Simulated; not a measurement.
# ZrO2: the cost of one run

Method: DFT r2SCAN, scalar-relativistic, plane waves, PAW.

1 further run of the same task is left out (set aside as unsound or not needed). Runs told in other sessions of the task aren't counted.

### 1 The starting structure

The structure is tetragonal, space group I4_1/amd (No. 141). Conventional cell: a = 4.013 Å, b = 4.013 Å, c = 10.696 Å, α = 90.00°, β = 90.00°, γ = 90.00°. Zr (site symmetry -4m2) is surrounded by 6 O at 2.07 to 2.15 Å. O (site symmetry 2mm) has 3 Zr at 2.07 to 2.15 Å in its first shell of neighbours.

Structure file:

```cif
data_structure
_symmetry_space_group_name_H-M 'P 1'
_symmetry_Int_Tables_number 1
_cell_length_a 6.0543
_cell_length_b 6.0543
_cell_length_c 6.0543
_cell_angle_alpha 141.286
_cell_angle_beta 141.286
_cell_angle_gamma 55.905
_cell_volume 86.14
loop_
_atom_site_label
_atom_site_type_symbol
_atom_site_fract_x
_atom_site_fract_y
_atom_site_fract_z
_atom_site_occupancy
Zr1 Zr 0.00000 0.00000 0.00000 1
Zr2 Zr 0.75000 0.25000 0.50000 1
O1 O 0.79864 0.79864 0.00000 1
O2 O 0.20136 0.20136 0.00000 1
O3 O 0.95136 0.45136 0.50000 1
O4 O 0.54864 0.04864 0.50000 1
```

It goes back to an entry of the Materials Project, which need not be the stable form.

It is the result of an earlier relaxation at this level (volume 14.36 Å³/atom; gap on the mesh: 4.49 eV).

### 2 Zero of energy

Reference values: F = -10676.1675 eV; pressure 0.02 GPa; largest force 0.000 eV/Å; gap on the mesh 4.49 eV. It was computed beforehand with the settings of the runs below.

### 3 Setting up freezing in a mode

Mode 14 of the phonon run on this cell, counted from the lowest, is frozen in: each atom moves by x times its row below, so x is the largest displacement.

```
atom     ux     uy      uz
 Zr1  0.000  0.000   0.095
 Zr2  0.000  0.000  -0.095
  O3  0.000  0.000   1.000
  O4  0.000  0.000   1.000
  O5  0.000  0.000  -1.000
  O6  0.000  0.000  -1.000
```

### 4 Point x = -0.120 Å

Contents of input.yaml:

```yaml
crystal:
  lattice:
    - [-2.0066932753, 2.0066932753, 5.3479827082]
    - [2.0066932753, -2.0066932753, 5.3479827082]
    - [2.0066932753, 2.0066932753, -5.3479827082]
  atoms:
    - { symbol: Zr, position: [-0.0010660268, -0.0010660268, 0.0] }
    - { symbol: Zr, position: [0.7510660268, 0.2510660268, 0.5] }
    - { symbol: O, position: [0.7874193979, 0.7874193979, 0.0] }
    - { symbol: O, position: [0.1901422349, 0.1901422349, 0.0] }
    - { symbol: O, position: [0.9625806021, 0.4625806021, 0.5] }
    - { symbol: O, position: [0.5598577651, 0.0598577651, 0.5] }
basis:
  ecutwfc: 500
kpoints:
  mp_grid: { grid: [8, 8, 8] }
hamiltonian:
  xc: r2scan
scf:
  occupations: { method: gaussian, width: 0.05 }
output:
  forces: true
  stress: true
  eigenvalues: true
```

Started as:

```console
$ dft run input.yaml --threads 2 --pin off --max-ram 5120MiB --backend cpu --events-out ev --progress --plain --runs-dir out
```

What time and memory should one allow on 2 threads of Arm Neoverse V2, shared host?

About 14 s, with a peak of 0.67 GiB.
